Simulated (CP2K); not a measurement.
Crystal: ScGa3.

```
Ga Sc
1.0
     4.09500    0.00000    0.00000
     0.00000    4.09500    0.00000
     0.00000    0.00000    4.09500
Ga Sc
3 1
Direct
  0.50000 0.50000 0.00000
  0.50000 0.00000 0.50000
  0.00000 0.50000 0.50000
  0.00000 0.00000 0.00000
```

| Quantity | Value |
| --- | --- |
| Program | CP2K 2026.2 |
| Task | relaxation of cell and atoms |
| Functional | RPBE |
| Dispersion | D3(BJ) |
| Potentials or basis | POTENTIAL_UZH Ga GTH-PBE-q13, Sc GTH-PBE-q11; TZVP-MOLOPT-PBE-GTH basis |
| Density cutoff | 6123 eV |
| k mesh | 7 × 7 × 7 |
| Occupations | fermi-dirac, width 0.05 eV |
| Spin | no spin polarisation |

At the start: pressure -18.9 GPa; volume 17.17 Å³/atom.

Problem. How do energy, volume and symmetry change on relaxing?

Solution. Over 7 steps the energy falls by 246.7 meV/atom and the volume is 13.79 Å³/atom (-19.6 %); space group Pm-3m (No. 221, to 0.05 Å).

Step by step:
```
step  energy change (eV)  largest force (eV/Å)  volume (Å³)
   1              0.0000                0.0000        68.67
   2             -0.1190                0.0000        67.65
   3             -0.9822                0.0000        55.94
   4             -0.9860                0.0000        54.87
   5             -0.9868                0.0000        55.19
   6             -0.9868                0.0000        55.18
   7             -0.9868                0.0000        55.18
```

Final structure:
```
CELL_PARAMETERS angstrom
3.80701 0.00000 0.00000
0.00000 3.80701 0.00000
0.00000 0.00000 3.80701
ATOMIC_POSITIONS crystal
Ga 0.50000 0.50000 0.00000
Ga 0.50000 0.00000 0.50000
Ga 0.00000 0.50000 0.50000
Sc 0.00000 0.00000 0.00000
```

Caveat: the volume moved by over 15 % at a fixed basis, so the end points are rough; the potentials were made for another functional, which shifts forces and pressure; the volume moved by -20 % from the deposited cell, more than functionals usually miss; the basis of atomic orbitals isn't converged, which shifts pressures, moduli and gaps; pairwise dispersion overbinds metals, which lowers pressure and volume.

Cost: the RPBE+D3(BJ) cell relaxation behind this (4 atoms in its input) took 16 min (wall time) on one thread of Arm Neoverse V1. Launch command: `OMP_NUM_THREADS=1 cp2k.psmp -i scga3_vcrelax.inp -o scga3_vcrelax.out`. The host was shared, so the time is rough.
